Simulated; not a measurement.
**PbTe (Fm-3m): the volume at zero pressure**

Aim: the volume at which the pressure of PbTe (Fm-3m) vanishes.

Program: an electronic-structure code. Level of theory: DFT r²SCAN, scalar-relativistic, plane waves, PAW. These are calculated values, not measurements.

The runs add the D3(BJ) dispersion term to the functional named.

**The experiment to reproduce.**

From “Correlated local dipoles in PbTe”, 2017, arxiv:1709.02863, for a bulk crystal of PbTe at 250 K: lattice constant a 6.4546 ± 0.0001 Å.

The runs below are set against these values where they give the same quantity.

**1. The system as given**

The structure is cubic, space group Fm-3m (No. 225). The conventional cell has a = 6.462 Å, b = 6.462 Å, c = 6.462 Å, α = 90.00°, β = 90.00°, γ = 90.00°. Te (site symmetry m-3m) has 6 Pb at 3.23 Å as nearest neighbours. Pb (site symmetry m-3m) has 6 Te at 3.23 Å as nearest neighbours.

Coordinates:

```cif
data_structure
_symmetry_space_group_name_H-M 'P 1'
_symmetry_Int_Tables_number 1
_cell_length_a 4.5693
_cell_length_b 4.5693
_cell_length_c 4.5693
_cell_angle_alpha 60.000
_cell_angle_beta 60.000
_cell_angle_gamma 60.000
_cell_volume 67.46
loop_
_atom_site_label
_atom_site_type_symbol
_atom_site_fract_x
_atom_site_fract_y
_atom_site_fract_z
_atom_site_occupancy
Te1 Te 0.50000 0.50000 0.50000 1
Pb1 Pb 0.00000 0.00000 0.00000 1
```

**2. First run, at the start cell**

File input.yaml:

```yaml
crystal:
  lattice:
    - [0.0, 3.231, 3.231]
    - [3.231, 0.0, 3.231]
    - [3.231, 3.231, 0.0]
  atoms:
    - { symbol: Te, position: [0.5, 0.5, 0.5] }
    - { symbol: Pb, position: [0.0, 0.0, 0.0] }
basis:
  ecutwfc: 420
  ecutrho_ratio: 4
kpoints:
  mp_grid: { grid: [6, 6, 6] }
hamiltonian:
  xc: pbe
  dispersion: d3bj
scf:
  occupations: { method: gaussian, width: 0.05 }
output:
  forces: true
  stress: true
  eigenvalues: true
```

The run is started by

```console
dft run input.yaml --threads 1 --pin off --max-ram 2560MiB --backend cpu --events-out ev --progress --plain --runs-dir out
```

Log:

```text
Warning: RAYON_NUM_THREADS=1 ignored (pool sized by the plan → 1); use --threads N
Engine: dft, x86_64-unknown-linux-gnu
Pseudopotentials: kind: paw
Pseudopotential: Te, paw, valence charge 16, recommended cutoff 420 eV (normal), Te.paw
Pseudopotential: Pb, paw, valence charge 14, recommended cutoff 420 eV (normal), Pb.paw
Functional definition: PBE
  parameter kappa = 0.804
  parameter beta = 0.06672455060314922
  exchange = pbe_x(kappa = kappa, mu = beta*pi^2/3)
  correlation = pbe_c(beta = beta)
Crystal: 2 atoms, lattice volume = 67.459 Å³
Basis set: ecut = 420 eV, 1363 PW (Γ), exchange–correlation on 64×64×64 points (8 copies of the dense FFT grid, shifted against one another)
Bands: 19, of which v1, the nominal top of the filled ones, is band 15 counted from 1 (14 counted from 0)
Symmetry: 48 space group operations
Space group: Fm-3m (ITA 225), of the structure as read, at distance tolerance 4.1e-5 Å
k-points: 16 of 216
Non-local potential: Te, projectors of the file, l = 0: 2, l = 1: 2, l = 2: 2, l = 3: 2
Non-local potential: Pb, projectors of the file, l = 0: 2, l = 1: 2, l = 2: 2, l = 3: 2
PAW form: soft (Blöchl's): semilocal exchange-correlation on the pseudo side does not see the compensation charge
PAW one-centre angular grid: Te, 590 points (default); XC on 64 Gauss nodes
PAW one-centre angular grid: Pb, 590 points (default); XC on 64 Gauss nodes
Initial density: superposition of atomic densities (neutral atoms: chi_scale 0, normalization atom), corrected by the library's trained network
Initial wavefunctions: pseudopotential atomic-orbital guess
Functional: x = pbe(κ = 0.804, μ = 0.2195149727645171), c = pbe(β = 0.06672455060314922)
SCF iter   1: F=—  HF=-18887.971743 eV  |F-HF|=—  |Δ(HF+E_count)|=         —  Δρ=4.98e-4  dr2=1.53e-4  ethr=1.77e-3  ⟨swp⟩=6.6  Hψ=1600  notcnv=0
preconditioner: auto → none  [insulator: Δε(μ)=0.728 eV  Ē_g=14.736 eV  σ=0.050 eV  W_gap=1.00  n_scr=14 (ndim 8)  ℏωp=20.2 eV  f_vac=0.014  D(μ)=0.00/eV (n_scr^D=0)  ε∞_Penn≈2.9]
SCF iter   2: F=—  HF=-18887.970057 eV  |F-HF|=—  |Δ(HF+E_count)|=   1.69e-3  Δρ=3.68e-4  dr2=7.75e-5  ethr=5.10e-7  ⟨swp⟩=3.2  Hψ=827  notcnv=0
SCF iter   3: F=—  HF=-18887.970060 eV  |F-HF|=—  |Δ(HF+E_count)|=   2.48e-6  Δρ=1.79e-4  dr2=1.42e-5  ethr=2.58e-7  ⟨swp⟩=2.0  Hψ=425  notcnv=0
SCF iter   4: F=—  HF=-18887.970085 eV  |F-HF|=—  |Δ(HF+E_count)|=   2.56e-5  Δρ=6.13e-5  dr2=2.82e-6  ethr=4.73e-8  ⟨swp⟩=2.0  Hψ=544  notcnv=0
SCF iter   5: F=—  HF=-18887.970084 eV  |F-HF|=—  |Δ(HF+E_count)|=   1.42e-6  Δρ=2.92e-5  dr2=7.15e-7  ethr=9.41e-9  ⟨swp⟩=2.0  Hψ=539  notcnv=0
SCF iter   6: F=-18887.970084 eV  HF=-18887.970084 eV  |F-HF|=1.03e-7  |Δ(HF+E_count)|=   2.12e-7  Δρ=1.06e-5  dr2=8.62e-8  ethr=3.33e-10  ⟨swp⟩=4.6  Hψ=1626  notcnv=0
SCF 1 converged in 6 iterations: F = -18887.970084 eV  dr2 = 8.62e-8
SCF converged after 6 iterations
Free energy (F): -18887.970084 eV
Harris-Foulkes:  -18887.970084 eV  (|F-HF|=1.03e-7)
Internal energy: -18887.970084 eV  (E = F + TS)
E sigma→0 (E₀):  -18887.970084 eV
Fermi energy:    9.070649 eV
--- Per-component energies (eV) ---
  E_band       = -316.500639
  E_kinetic    = 468.379756
  E_local      = -2385.423925  (includes V_loc(G=0)·N_el)
  E_nonlocal   = 39.818642
  E_hartree    = 1255.099656
  E_xc         = -345.575531
  E_vxc        = -237.128235  (∫ρ·V_xc dr)
  E_paw        = -15066.544453  (= ΣΔE_a)
  E_vpaw       = -712.327880  (= ΣTr[D̂ρ^β])
  E_aug_tail   = -0.000145  (compensation charges beyond the density's cutoff)
  E_ewald      = -2852.919164
  E_disp       = -0.804917  (pairwise vdW)
  E_smearing   = -0.000000  (= −TS)
  E_closure    = 0.000000  (closes the sum)
  Σ components = -18887.970084   (vs F -18887.970084, Δ=0.00e0)
--- Forces (eV/Å), atoms counted from 1 ---
  atom   1  Te     0.00000000    -0.00000000     0.00000000
  atom   2  Pb    -0.00000000     0.00000000     0.00000000
  max |Σ_I F_I| component: 3.81e-29 eV/Å
--- Stress (GPa, compression-positive) ---
        0.160313      -0.000000       0.000000
        0.000000       0.160313       0.000000
        0.000000      -0.000000       0.160313
  P = ⅓ Tr σ = 0.1603 GPa (1.603 kbar)
--- Band table (eV; the first three rows and the last of 16) ---
  k-point 0: bands = ["-27.4577", "-27.4577", "-27.4523", "-27.4523", "-27.4523", "-8.0291", "-8.0291", "-8.0207", "-8.0207", "-8.0207", "-3.3200", "3.1122", "7.3511", "7.3511", "7.3511", "12.7788", "12.7788", "12.7788", "14.5195"]
  k-point 1: bands = ["-27.4577", "-27.4577", "-27.4522", "-27.4522", "-27.4522", "-8.0327", "-8.0327", "-8.0200", "-8.0168", "-8.0168", "-3.0839", "2.3820", "7.4227", "7.4227", "7.7438", "11.6013", "11.8433", "11.8433", "14.3704"]
  k-point 2: bands = ["-27.4576", "-27.4576", "-27.4521", "-27.4519", "-27.4519", "-8.0409", "-8.0409", "-8.0190", "-8.0080", "-8.0080", "-2.4398", "0.9847", "7.6361", "7.6361", "8.3238", "10.1635", "10.5540", "10.5540", "15.3162"]
  k-point 15: bands = ["-27.4579", "-27.4574", "-27.4522", "-27.4517", "-27.4514", "-8.0792", "-8.0272", "-8.0221", "-8.0043", "-7.9949", "-1.5279", "0.8885", "4.5360", "5.3554", "7.4439", "11.5005", "13.0305", "14.6907", "14.7421"]
```

Run time: 1 s. Hardware: 1 thread of Intel Xeon 6975P-C (Granite Rapids), shared host; peak memory 0.36 GiB.

This gives: volume 33.730 Å³/atom, pressure 0.16 GPa, mesh gap 0.73 eV.

**3. A new volume, run 2**

input.yaml: that of step 2 with these lines changed.

```diff
@@ -2,5 +2,5 @@
   lattice:
-    - [0.0, 3.231, 3.231]
-    - [3.231, 0.0, 3.231]
-    - [3.231, 3.231, 0.0]
+    - [0.0, 3.2353022687, 3.2353022687]
+    - [3.2353022687, 0.0, 3.2353022687]
+    - [3.2353022687, 3.2353022687, 0.0]
   atoms:
```

The run is started by

```console
dft run input.yaml --threads 1 --pin off --max-ram 2560MiB --backend cpu --events-out ev --progress --plain --runs-dir out
```

Log:

```text
Warning: RAYON_NUM_THREADS=1 ignored (pool sized by the plan → 1); use --threads N
[... 9 set-up lines as earlier in the session ...]
Crystal: 2 atoms, lattice volume = 67.729 Å³
Basis set: ecut = 420 eV, 1363 PW (Γ), exchange–correlation on 64×64×64 points (8 copies of the dense FFT grid, shifted against one another)
Bands: 19, of which v1, the nominal top of the filled ones, is band 15 counted from 1 (14 counted from 0)
[... 2 set-up lines as earlier in the session ...]
k-points: 16 of 216
[... 8 set-up lines as earlier in the session ...]
SCF iter   1: F=—  HF=-18887.971852 eV  |F-HF|=—  |Δ(HF+E_count)|=         —  Δρ=4.91e-4  dr2=1.52e-4  ethr=1.77e-3  ⟨swp⟩=6.6  Hψ=1590  notcnv=0
preconditioner: auto → none  [insulator: Δε(μ)=0.737 eV  Ē_g=14.724 eV  σ=0.050 eV  W_gap=1.00  n_scr=14 (ndim 8)  ℏωp=20.2 eV  f_vac=0.014  D(μ)=0.00/eV (n_scr^D=0)  ε∞_Penn≈2.9]
SCF iter   2: F=—  HF=-18887.970173 eV  |F-HF|=—  |Δ(HF+E_count)|=   1.68e-3  Δρ=3.57e-4  dr2=7.20e-5  ethr=5.05e-7  ⟨swp⟩=3.2  Hψ=823  notcnv=0
SCF iter   3: F=—  HF=-18887.970178 eV  |F-HF|=—  |Δ(HF+E_count)|=   4.91e-6  Δρ=1.71e-4  dr2=1.25e-5  ethr=2.40e-7  ⟨swp⟩=2.0  Hψ=432  notcnv=0
SCF iter   4: F=—  HF=-18887.970203 eV  |F-HF|=—  |Δ(HF+E_count)|=   2.48e-5  Δρ=5.53e-5  dr2=2.27e-6  ethr=4.16e-8  ⟨swp⟩=2.0  Hψ=544  notcnv=0
SCF iter   5: F=—  HF=-18887.970202 eV  |F-HF|=—  |Δ(HF+E_count)|=   1.13e-6  Δρ=2.47e-5  dr2=5.38e-7  ethr=7.57e-9  ⟨swp⟩=2.0  Hψ=544  notcnv=0
SCF iter   6: F=-18887.970201 eV  HF=-18887.970202 eV  |F-HF|=7.71e-8  |Δ(HF+E_count)|=   1.20e-7  Δρ=9.14e-6  dr2=6.42e-8  ethr=3.33e-10  ⟨swp⟩=4.5  Hψ=1560  notcnv=0
SCF 1 converged in 6 iterations: F = -18887.970201 eV  dr2 = 6.42e-8
SCF converged after 6 iterations
Free energy (F): -18887.970201 eV
Harris-Foulkes:  -18887.970202 eV  (|F-HF|=7.71e-8)
Internal energy: -18887.970201 eV  (E = F + TS)
E sigma→0 (E₀):  -18887.970201 eV
Fermi energy:    9.010215 eV
--- Per-component energies (eV) ---
  E_band       = -318.022323
  E_kinetic    = 468.265500
  E_local      = -2391.410378  (includes V_loc(G=0)·N_el)
  E_nonlocal   = 39.811453
  E_hartree    = 1257.349027
  E_xc         = -345.524037
  E_vxc        = -237.057737  (∫ρ·V_xc dr)
  E_paw        = -15066.534624  (= ΣΔE_a)
  E_vpaw       = -712.313377  (= ΣTr[D̂ρ^β])
  E_aug_tail   = -0.000164  (compensation charges beyond the density's cutoff)
  E_ewald      = -2849.125385
  E_disp       = -0.801594  (pairwise vdW)
  E_smearing   = -0.000000  (= −TS)
  E_closure    = 0.000000  (closes the sum)
  Σ components = -18887.970201   (vs F -18887.970201, Δ=0.00e0)
--- Forces (eV/Å), atoms counted from 1 ---
  atom   1  Te     0.00000000    -0.00000000     0.00000000
  atom   2  Pb    -0.00000000    -0.00000000    -0.00000000
  max |Σ_I F_I| component: 4.04e-29 eV/Å
--- Stress (GPa, compression-positive) ---
       -0.012968       0.000000       0.000000
       -0.000000      -0.012968       0.000000
        0.000000       0.000000      -0.012968
  P = ⅓ Tr σ = -0.0130 GPa (-0.130 kbar)
--- Band table (eV; the first three rows and the last of 16) ---
  k-point 0: bands = ["-27.5064", "-27.5064", "-27.5010", "-27.5010", "-27.5010", "-8.0862", "-8.0862", "-8.0781", "-8.0781", "-8.0781", "-3.3505", "3.0384", "7.3027", "7.3027", "7.3027", "12.7106", "12.7106", "12.7106", "14.4650"]
  k-point 1: bands = ["-27.5063", "-27.5063", "-27.5009", "-27.5009", "-27.5009", "-8.0897", "-8.0897", "-8.0774", "-8.0743", "-8.0743", "-3.1157", "2.3177", "7.3739", "7.3739", "7.6885", "11.5377", "11.7808", "11.7808", "14.3164"]
  k-point 2: bands = ["-27.5062", "-27.5062", "-27.5008", "-27.5007", "-27.5007", "-8.0978", "-8.0978", "-8.0763", "-8.0656", "-8.0656", "-2.4759", "0.9340", "7.5861", "7.5861", "8.2625", "10.1039", "10.4973", "10.4973", "15.2564"]
  k-point 15: bands = ["-27.5065", "-27.5060", "-27.5010", "-27.5004", "-27.5002", "-8.1352", "-8.0843", "-8.0794", "-8.0619", "-8.0527", "-1.5738", "0.8375", "4.5023", "5.3178", "7.3924", "11.4347", "12.9771", "14.6143", "14.6646"]
```

It took 1.3 s on 1 thread of Intel Xeon 6975P-C (Granite Rapids), shared host; peak memory 0.36 GiB.

This gives: volume 33.864 Å³/atom, pressure -0.01 GPa, gap on the mesh 0.74 eV.

**4. Another level, run 3**

input.yaml: that of step 3 with these lines changed.

```diff
@@ -9,8 +9,8 @@
 basis:
-  ecutwfc: 420
+  ecutwfc: 500
   ecutrho_ratio: 4
 kpoints:
-  mp_grid: { grid: [6, 6, 6] }
+  mp_grid: { grid: [10, 10, 10] }
 hamiltonian:
-  xc: pbe
+  xc: r2scan
   dispersion: d3bj
```

The run is started by

```console
dft run input.yaml --threads 1 --pin off --max-ram 2560MiB --backend cpu --events-out ev --progress --plain --runs-dir out
```

Log:

```text
Warning: the engine holds no damping parameters fitted to this dispersion correction and functional, so the run takes those fitted to r2scan beside the three-body term, which d3bj leaves out (hamiltonian.dispersion, under Limitations)
Warning: RAYON_NUM_THREADS=1 ignored (pool sized by the plan → 1); use --threads N
[... 2 set-up lines as earlier in the session ...]
Pseudopotential: Te, paw, valence charge 16, recommended cutoff 500 eV (meta_gga), Te.paw
Pseudopotential: Pb, paw, valence charge 14, recommended cutoff 500 eV (meta_gga), Pb.paw
Functional definition: r2SCAN
  parameter k0 = 0.174
  parameter k1 = 0.065
  parameter a1 = 4.9479
  exchange = r2scan_x(k0 = k0, k1 = k1, a1 = a1)
  correlation = r2scan_c
Crystal: 2 atoms, lattice volume = 67.729 Å³
Basis set: ecut = 500 eV, 1759 PW (Γ), exchange–correlation on 144×144×144 points (64 copies of the dense FFT grid, shifted against one another)
Bands: 19, of which v1, the nominal top of the filled ones, is band 15 counted from 1 (14 counted from 0)
[... 2 set-up lines as earlier in the session ...]
k-points: 47 of 1000
[... 3 set-up lines as earlier in the session ...]
PAW frozen core: Te, regenerated for the run's functional (the file was generated under x = pbe(κ = 0.804, μ = 0.2195149727645171), c = pbe(β = 0.06672455060314922))
PAW frozen core: Pb, regenerated for the run's functional (the file was generated under x = pbe(κ = 0.804, μ = 0.2195149727645171), c = pbe(β = 0.06672455060314922))
PAW one-centre angular grid: Te, 590 points (default); XC on 160 Gauss nodes
PAW one-centre angular grid: Pb, 590 points (default); XC on 160 Gauss nodes
[... 2 set-up lines as earlier in the session ...]
Functional: x = r2scan, c = r2scan; τ floored in thin density (d = 2e-4 eV/Å³)
SCF iter   1: F=—  HF=-18917.052745 eV  |F-HF|=—  |Δ(HF+E_count)|=         —  Δρ=4.91e-3  dr2=1.16e-2  dr2_τ=9.57e-4  ethr=1.77e-3  ⟨swp⟩=6.6  Hψ=4779  notcnv=0
preconditioner: auto → none  [insulator: Δε(μ)=1.010 eV  Ē_g=15.498 eV  σ=0.050 eV  W_gap=1.00  n_scr=14 (ndim 8)  ℏωp=20.2 eV  f_vac=0.015  D(μ)=0.00/eV (n_scr^D=0)  ε∞_Penn≈2.7]
SCF iter   2: F=—  HF=-18917.055234 eV  |F-HF|=—  |Δ(HF+E_count)|=   2.49e-3  Δρ=1.39e-3  dr2=1.20e-3  dr2_τ=9.04e-5  ethr=3.87e-5  ⟨swp⟩=2.0  Hψ=1927  notcnv=0
SCF iter   3: F=—  HF=-18917.055456 eV  |F-HF|=—  |Δ(HF+E_count)|=   2.23e-4  Δρ=4.93e-4  dr2=8.74e-5  dr2_τ=8.31e-6  ethr=4.01e-6  ⟨swp⟩=3.0  Hψ=1599  notcnv=0
SCF iter   4: F=—  HF=-18917.055505 eV  |F-HF|=—  |Δ(HF+E_count)|=   4.81e-5  Δρ=1.68e-4  dr2=1.33e-5  dr2_τ=2.37e-7  ethr=2.91e-7  ⟨swp⟩=2.0  Hψ=1563  notcnv=0
SCF iter   5: F=—  HF=-18917.055510 eV  |F-HF|=—  |Δ(HF+E_count)|=   5.18e-6  Δρ=4.47e-5  dr2=1.25e-6  dr2_τ=2.26e-8  ethr=4.43e-8  ⟨swp⟩=3.0  Hψ=1642  notcnv=0
SCF iter   6: F=-18917.055510 eV  HF=-18917.055510 eV  |F-HF|=5.05e-9  |Δ(HF+E_count)|=   1.88e-7  Δρ=7.64e-6  dr2=2.38e-8  dr2_τ=7.15e-10  ethr=3.33e-10  ⟨swp⟩=4.8  Hψ=4878  notcnv=0
SCF 1 converged in 6 iterations: F = -18917.055510 eV  dr2 = 2.38e-8
SCF converged after 6 iterations
Free energy (F): -18917.055510 eV
Harris-Foulkes:  -18917.055510 eV  (|F-HF|=5.05e-9)
Internal energy: -18917.055510 eV  (E = F + TS)
E sigma→0 (E₀):  -18917.055510 eV
Fermi energy:    9.042149 eV
--- Per-component energies (eV) ---
  E_band       = -338.855900
  E_kinetic    = 467.535799
  E_local      = -2393.723532  (includes V_loc(G=0)·N_el)
  E_nonlocal   = 40.580532
  E_hartree    = 1259.409894
  E_xc         = -324.027300
  E_vxc        = -257.246086  (∫ρ·V_xc dr)
  E_paw        = -15118.579143  (= ΣΔE_a)
  E_vpaw       = -732.124292  (= ΣTr[D̂ρ^β])
  E_aug_tail   = -0.000021  (compensation charges beyond the density's cutoff)
  E_vtau       = 17.299448  (kinetic-family band-sum trace: ∫τ·v_τ [+ j·A + Jᵃ·Aᵃ] dr)
  E_ewald      = -2849.125385
  E_disp       = -0.376713  (pairwise vdW)
  E_core_change = 1.250358  (= ΣΔE_core)
  E_smearing   = -0.000000  (= −TS)
  E_closure    = -0.000000  (closes the sum)
  Σ components = -18917.055510   (vs F -18917.055510, Δ=0.00e0)
--- Forces (eV/Å), atoms counted from 1 ---
  atom   1  Te     0.00000000    -0.00000000    -0.00000000
  atom   2  Pb    -0.00000000     0.00000000     0.00000000
  max |Σ_I F_I| component: 3.79e-29 eV/Å
--- Stress (GPa, compression-positive) ---
        0.427997      -0.000000       0.000000
        0.000000       0.427997      -0.000000
        0.000000       0.000000       0.427997
  P = ⅓ Tr σ = 0.4280 GPa (4.280 kbar)
--- Band table (eV; the first three rows and the last of 47) ---
  k-point 0: bands = ["-28.4654", "-28.4654", "-28.4577", "-28.4577", "-28.4577", "-8.8906", "-8.8906", "-8.8839", "-8.8839", "-8.8839", "-3.9627", "2.8915", "7.0354", "7.0354", "7.0354", "12.8645", "12.8645", "12.8645", "14.7281"]
  k-point 1: bands = ["-28.4654", "-28.4654", "-28.4577", "-28.4577", "-28.4577", "-8.8920", "-8.8920", "-8.8836", "-8.8825", "-8.8825", "-3.8729", "2.5673", "7.0631", "7.0631", "7.2337", "12.3327", "12.4358", "12.4358", "14.5822"]
  k-point 2: bands = ["-28.4653", "-28.4653", "-28.4576", "-28.4576", "-28.4576", "-8.8964", "-8.8964", "-8.8831", "-8.8784", "-8.8784", "-3.6100", "1.7931", "7.1476", "7.1476", "7.6456", "11.3768", "11.5925", "11.5925", "14.6552"]
  k-point 46: bands = ["-28.4656", "-28.4650", "-28.4576", "-28.4572", "-28.4568", "-8.9418", "-8.8923", "-8.8819", "-8.8712", "-8.8586", "-2.0527", "0.3664", "4.3425", "4.8514", "7.6771", "10.9086", "13.5416", "14.6031", "15.2113"]
```

Wall time 4.6 s (1 thread of Intel Xeon 6975P-C (Granite Rapids), shared host); peak memory 0.61 GiB.

This gives: volume 33.864 Å³/atom, pressure 0.43 GPa, mesh gap 1.03 eV.

[end of part 1 of 2]
